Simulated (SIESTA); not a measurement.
ReC:

```
Re C
1.0
     2.88645    0.00000    0.00000
    -1.44323    2.49974    0.00000
     0.00000    0.00000    2.82447
Re C
1 1
Direct
  0.00000 0.00000 0.00000
  0.33333 0.66667 0.50000
```

The cell comes from a database or a generator and needn't be the stable form of this composition.

Base run:

| Quantity | Value |
| --- | --- |
| Program | SIESTA 5.4.2 |
| Functional | PBE |
| Potentials or basis | PseudoDojo 0.4 standard (PBE files) |
| Basis | DZP (energy shift 0.003 Ry; two zetas on semicore shells) |
| Grid cutoff | 800 Ry |
| Energy shift | 0.003 Ry |
| k mesh | 11 × 11 × 9 |
| Occupations | fermi-dirac, width 0.05 eV |
| Spin | no spin polarisation |

Its results: band gap on the k mesh none (metal or under the smearing width); pressure 2.4 GPa.

Task: The run is repeated on the same cell with these changes: functional from PBE to PBEsol; potentials or basis from PseudoDojo 0.4 standard (PBE files) to PseudoDojo 0.4 standard (PBEsol files). What comes out?

Result: Band gap on the k mesh none (metal or under the smearing width); pressure -6.9 GPa.

Caveats: short orbitals over semicore shells can move pressures by several GPa; spin-orbit coupling is left out, which moves the levels of the heavy elements; the basis of atomic orbitals isn't converged, which shifts pressures, moduli and gaps.

Wall-clock times with 2 atoms in the input: PBEsol band structure, 46 s on one thread of AMD EPYC 9R45 (Zen 5); PBE band structure, 1.7 min on one thread of AMD EPYC 7R43 (Zen 3). Each time covers all that its run computed. The hosts were shared, so the times are rough.
